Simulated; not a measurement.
# CrAuO2: tuning algorithm

The system is CrAuO2, a slab with vacuum.

```
CELL_PARAMETERS angstrom
3.01505 0.00000 0.00000
-1.50752 2.61111 0.00000
0.00000 0.00000 25.15082
ATOMIC_POSITIONS crystal
O 0.00000 0.00000 0.29820
Cr 0.33333 0.66667 0.33714
O 0.66667 0.33333 0.37608
Au 0.66667 0.33333 0.45869
O 0.66667 0.33333 0.54131
Cr 0.00000 0.00000 0.58025
O 0.33333 0.66667 0.61918
Au 0.33333 0.66667 0.70180
```

| Property | Result |
| --- | --- |
| Program | unnamed code |
| Task | tuning run |
| Functional | PBE |
| Potentials or basis | built-in PAW |
| Cutoff | 420 eV (not typed: the program's choice for these potentials) |
| k mesh | 7 × 7 × 1 |
| Occupations | fermi-dirac, width 0.1 eV |
| Spin | collinear spin, ferromagnetic start |
| Starting moments | [0.0, 3.0, 0.0, 0.0, 0.0, 3.0, 0.0, 0.0] μB |

These are the settings of the first run; the series varies algorithm, with any setting tied to it.

Hardware: 8 threads of Arm Neoverse N1.

| algorithm | energy less the last converged row (meV/atom) | SCF cycles | wall time (s) | peak memory (GiB) |
| --- | --- | --- | --- | --- |
| anderson | 0.00 | 32 | 28 | 1.3 |
| broyden | 0.00 | 28 | 23 | 1.3 |
| msr1 | 0.00 | 24 | 22 | 1.3 |

Fastest here: msr1 (22 s), level within noise with broyden; slowest of those that converged: anderson (28 s). These are single runs, one after another on one machine, so differences under about a fifth mean little.

Caveat: semilocal functionals often make such compounds metallic where correlation or magnetic order opens a gap, which also shifts bond lengths; only a ferromagnetic start was run, and an antiferromagnetic order may lie lower in energy. Spin-orbit coupling is left out, which matters for the levels of Au.
